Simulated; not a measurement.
# AlGaAs2: a stacking-fault curve

Aim: for AlGaAs2, slide the crystal rigidly across a (0 1 -1) plane.

Program: an electronic-structure code. Level of theory: DFT r2SCAN, scalar-relativistic, plane waves, PAW. These are calculated values, not measurements.

2 further runs of the same task are left out: 2 set aside as unsound or not needed. Runs told in other sessions of the task aren't counted.

### 1 Starting point

The structure is trigonal, space group R3m (No. 160). Conventional cell: a = 4.012 Å, b = 4.012 Å, c = 19.651 Å, α = 90.00°, β = 90.00°, γ = 120.00°. Al (site symmetry 3m) has 4 As at 2.45 to 2.46 Å in its first shell of neighbours. Ga (site symmetry 3m) is surrounded by 4 As at 2.46 Å. As (site symmetry 3m) is surrounded by 3 Ga at 2.46 Å and 1 Al at 2.46 Å. Around As (site symmetry 3m) lie 3 Al at 2.45 Å and 1 Ga at 2.46 Å.

As a file:

```
CELL_PARAMETERS angstrom
2.00591 -3.47433 0.00000
2.00591 -1.15811 -6.55025
10.02953 3.47433 0.00000
ATOMIC_POSITIONS crystal
Al 0.33294 0.00090 0.33323
Al 0.66627 0.00090 0.66657
Al 0.99960 0.00090 0.99990
Ga 0.66695 0.49937 0.16674
Ga 0.00028 0.49937 0.50007
Ga 0.33361 0.49937 0.83340
As 0.16648 0.62541 0.04162
As 0.49982 0.62541 0.37495
As 0.83315 0.62541 0.70829
As 0.83364 0.12431 0.20841
As 0.16697 0.12431 0.54174
As 0.50030 0.12431 0.87508
```

It goes back to an entry of the Materials Project, which need not be the stable form.

It is built from the cell relaxed beforehand with the same method (22.82 Å³/atom).

### 2 The reference cell

The cell is repeated 3 times, 12 atoms in all. Reference values: F = -42185.9612 eV; pressure 0.00 GPa; largest force 0.002 eV/Å; gap on the mesh 1.34 eV. It was computed beforehand with the settings of the runs below.

### 3 The scan: a stacking-fault curve

The cut lies on the cell's a–b face, a (0 1 -1) plane of area 26.69 Å², between layers 1.28 Å apart (As below, Ga above); the cell is 10.3 Å thick. Vector c is tilted by f times 1·a + 1·b (length 8.970 Å) with the atoms' Cartesian places fixed: one unrelaxed fault per cell.

### 4 f = 0.167

The input, input.yaml:

```yaml
crystal:
  lattice:
    - [2.0059055884, -3.4743303943, 0.0]
    - [2.0059055884, -1.1581101314, -6.5502503473]
    - [10.6982968653, 2.7021025587, -1.0919267329]
  atoms:
    - { symbol: Al, position: [0.2947469974, -0.0372926293, 0.2290838174] }
    - { symbol: Al, position: [0.572513664, -0.0928592959, 0.5624171508] }
    - { symbol: Al, position: [0.8502803307, -0.1484259626, 0.8957504841] }
    - { symbol: Ga, position: [0.6565126945, 0.4889386555, 0.0625864645] }
    - { symbol: Ga, position: [-0.0657206388, 0.4333719888, 0.3959197979] }
    - { symbol: Ga, position: [0.2120460279, 0.3778053221, 0.7292531312] }
    - { symbol: As, position: [0.0102058841, 0.4691386501, 0.9374705565] }
    - { symbol: As, position: [0.4546725507, 0.5802719835, 0.2708038898] }
    - { symbol: As, position: [0.7324392174, 0.5247053168, 0.6041372231] }
    - { symbol: As, position: [0.8162579218, 0.1069344881, 0.1042594949] }
    - { symbol: As, position: [0.0940245885, 0.0513678214, 0.4375928282] }
    - { symbol: As, position: [0.3717912551, -0.0041988452, 0.7709261616] }
basis:
  ecutwfc: 500
kpoints:
  mp_grid: { grid: [7, 4, 3] }
hamiltonian:
  xc: r2scan
scf:
  occupations: { method: gaussian, width: 0.05 }
output:
  forces: true
  stress: true
  eigenvalues: true
```

On the command line:

```
$ dft run input.yaml --threads 2 --pin off --max-ram 5120MiB --backend cpu --events-out ev --progress --plain --runs-dir out
```

The log of the run (excerpt; [...] marks lines left out):

```text
Warning: RAYON_NUM_THREADS=2 ignored (pool sized by the plan → 2); use --threads N
[...]
Pseudopotentials: kind: paw
Pseudopotential: Al, paw, valence charge 3, recommended cutoff 500 eV (meta_gga), Al.paw
Pseudopotential: Ga, paw, valence charge 13, recommended cutoff 500 eV (meta_gga), Ga.paw
Pseudopotential: As, paw, valence charge 15, recommended cutoff 500 eV (meta_gga), As.paw
Functional definition: r2SCAN
[...]
Crystal: 12 atoms, lattice volume = 273.899 Å³
Basis set: ecut = 500 eV, 6971 PW (Γ), exchange–correlation on 120×216×324 points (64 copies of the dense FFT grid, shifted against one another)
Bands: 83, of which v1, the nominal top of the filled ones, is band 69 counted from 1 (68 counted from 0)
Symmetry: 1 space group operations
Space group: P1 (ITA 1), of the structure as read, at distance tolerance 6.5e-5 Å
k-points: 43 of 84 (time reversal used)
[...]
SCF iter   1: F=—  HF=-42176.809997 eV  |F-HF|=—  |Δ(HF+E_count)|=         —  Δρ=8.12e-3  dr2=2.82e-1  dr2_τ=6.62e-2  ethr=1.77e-3  ⟨swp⟩=6.1  Hψ=14100  notcnv=0  defer=73
[...]
SCF iter   9: F=-42176.848561 eV  HF=-42176.848561 eV  |F-HF|=5.84e-9  |Δ(HF+E_count)|=   1.79e-7  Δρ=3.77e-6  dr2=5.28e-8  dr2_τ=6.56e-10  ethr=7.25e-11  ⟨swp⟩=11.8  Hψ=18683  notcnv=0
[...]
SCF converged after 9 iterations
Free energy (F): -42176.848561 eV
[...]
E sigma→0 (E₀):  -42176.847255 eV
Entropy (-TS):   -0.002613 eV (-0.218 meV/atom)
Fermi energy:    7.835469 eV
[...]
--- Forces (eV/Å), atoms counted from 1 ---
  atom   1  Al    -0.10543957    -0.19178807    -0.09916935
  atom   2  Al    -0.13463371    -0.17594170    -0.10154842
  atom   3  Al     0.02402951    -0.87023501    -1.08882386
  atom   4  Ga    10.30525932    22.95423647    -2.89030072
  atom   5  Ga    -0.06106770    -0.15612850     0.39631012
  atom   6  Ga    -0.38903585    -0.20367161     0.17214594
  atom   7  As    -9.59232898   -23.49612671     1.68746614
  atom   8  As    -0.37005780     0.21942091    -0.08182676
[...]
--- Stress (GPa, compression-positive) ---
        1.763550       9.649288       1.215734
        9.649283      22.633722      -0.182626
        1.215737      -0.182624       4.584495
  P = ⅓ Tr σ = 9.6606 GPa (96.606 kbar)
--- Band table (eV; the first three rows and the last of 43) ---
[...]
```

It took 48 s on 2 threads of Intel Xeon 6975P-C (Granite Rapids), shared host; peak memory 1.6 GiB.

### 5 Point f = 0.333

The input, input.yaml:

```yaml
crystal:
  lattice:
    - [2.0059055884, -3.4743303943, 0.0]
    - [2.0059055884, -1.1581101314, -6.5502503473]
    - [11.3666646073, 1.9303379671, -2.1831984408]
  atoms:
    - { symbol: Al, position: [0.2565816334, -0.0754579933, 0.2290838174] }
    - { symbol: Al, position: [0.4788149667, -0.1865579933, 0.5624171508] }
    - { symbol: Al, position: [0.7010483, -0.2976579933, 0.8957504841] }
    - { symbol: Ga, position: [0.6460857896, 0.4785117505, 0.0625864645] }
    - { symbol: Ga, position: [-0.1316808771, 0.3674117505, 0.3959197979] }
    - { symbol: Ga, position: [0.0905524562, 0.2563117505, 0.7292531312] }
    - { symbol: As, position: [-0.1459767107, 0.3129560554, 0.9374705565] }
    - { symbol: As, position: [0.4095566227, 0.5351560554, 0.2708038898] }
    - { symbol: As, position: [0.631789956, 0.4240560554, 0.6041372231] }
    - { symbol: As, position: [0.7988882899, 0.0895648562, 0.1042594949] }
    - { symbol: As, position: [0.0211216233, -0.0215351438, 0.4375928282] }
    - { symbol: As, position: [0.2433549566, -0.1326351438, 0.7709261616] }
basis:
  ecutwfc: 500
kpoints:
  mp_grid: { grid: [7, 4, 3] }
hamiltonian:
  xc: r2scan
scf:
  occupations: { method: gaussian, width: 0.05 }
output:
  forces: true
  stress: true
  eigenvalues: true
```

On the command line:

```
$ dft run input.yaml --threads 2 --pin off --max-ram 5120MiB --backend cpu --events-out ev --progress --plain --runs-dir out
```

The log of the run (excerpt; [...] marks lines left out):

```text
[...]
SCF converged after 9 iterations
Free energy (F): -42175.947338 eV
[...]
E sigma→0 (E₀):  -42175.945969 eV
Entropy (-TS):   -0.002738 eV (-0.228 meV/atom)
Fermi energy:    7.770051 eV
[...]
--- Forces (eV/Å), atoms counted from 1 ---
  atom   1  Al    -0.03039149    -0.01585753     0.14961485
  atom   2  Al    -0.03024079    -0.01774417     0.04258552
  atom   3  Al    -7.12140320    -4.11817448    -6.05475407
  atom   4  Ga    10.95280892     6.31853502     0.54979090
  atom   5  Ga     0.07725926     0.04380282    -0.07953448
  atom   6  Ga    -0.26817175    -0.15089073     0.16242654
  atom   7  As   -14.27234149    -8.23395071    -3.66878105
  atom   8  As     0.54402526     0.32647556     0.19415337
[...]
--- Stress (GPa, compression-positive) ---
       18.432158      10.426869       7.666824
       10.426883       6.423416       4.430494
        7.666818       4.430493      13.792460
  P = ⅓ Tr σ = 12.8827 GPa (128.827 kbar)
--- Band table (eV; the first three rows and the last of 43) ---
[...]
```

Wall time 52 s (2 threads of Intel Xeon 6975P-C (Granite Rapids), shared host); peak memory 1.6 GiB.

### 6 f = 0.500

The input, input.yaml:

```yaml
crystal:
  lattice:
    - [2.0059055884, -3.4743303943, 0.0]
    - [2.0059055884, -1.1581101314, -6.5502503473]
    - [12.0354335305, 1.1581101315, -3.2751251737]
  atoms:
    - { symbol: Al, position: [0.218393361, -0.1136462656, 0.2290838174] }
    - { symbol: Al, position: [0.3850600277, -0.2803129323, 0.5624171508] }
    - { symbol: Al, position: [0.5517266944, -0.446979599, 0.8957504841] }
    - { symbol: Ga, position: [0.6356526259, 0.4680785868, 0.0625864645] }
    - { symbol: Ga, position: [-0.1976807074, 0.3014119202, 0.3959197979] }
    - { symbol: Ga, position: [-0.0310140407, 0.1347452535, 0.7292531312] }
    - { symbol: As, position: [-0.3022530524, 0.1566797137, 0.9374705565] }
    - { symbol: As, position: [0.3644136142, 0.490013047, 0.2708038898] }
    - { symbol: As, position: [0.5310802809, 0.3233463803, 0.6041372231] }
    - { symbol: As, position: [0.7815082321, 0.0721847984, 0.1042594949] }
    - { symbol: As, position: [-0.0518251012, -0.0944818682, 0.4375928282] }
    - { symbol: As, position: [0.1148415655, -0.2611485349, 0.7709261616] }
basis:
  ecutwfc: 500
kpoints:
  mp_grid: { grid: [7, 4, 3] }
hamiltonian:
  xc: r2scan
scf:
  occupations: { method: gaussian, width: 0.05 }
output:
  forces: true
  stress: true
  eigenvalues: true
```

On the command line:

```
$ dft run input.yaml --threads 2 --pin off --max-ram 5120MiB --backend cpu --events-out ev --progress --plain --runs-dir out
```

The log of the run (excerpt; [...] marks lines left out):

```text
[...]
SCF converged after 9 iterations
Free energy (F): -42179.899685 eV
[...]
E sigma→0 (E₀):  -42179.898338 eV
Entropy (-TS):   -0.002696 eV (-0.225 meV/atom)
Fermi energy:    7.477818 eV
[...]
--- Forces (eV/Å), atoms counted from 1 ---
  atom   1  Al     0.10954521    -0.01795063     0.15534560
  atom   2  Al     0.02006846    -0.07906031     0.06748515
  atom   3  Al    -7.27047064     0.02754539     0.00596057
  atom   4  Ga     7.37823450     1.07974502    -0.32045671
  atom   5  Ga     0.01843560     0.11587391     0.01825356
  atom   6  Ga     0.33311576    -0.26545570     0.09915248
  atom   7  As    -9.14062652     0.38380839     0.09280537
  atom   8  As     0.08265204    -0.45705585    -0.11312089
[...]
--- Stress (GPa, compression-positive) ---
       18.244697       0.582539       0.125139
        0.582529       2.402398      -0.745639
        0.125149      -0.745660       0.903533
  P = ⅓ Tr σ = 7.1835 GPa (71.835 kbar)
--- Band table (eV; the first three rows and the last of 43) ---
[...]
```

Run time: 48 s. Hardware: 2 threads of Intel Xeon 6975P-C (Granite Rapids), shared host; peak memory 1.6 GiB.

(Continued in part 2 of 2.)
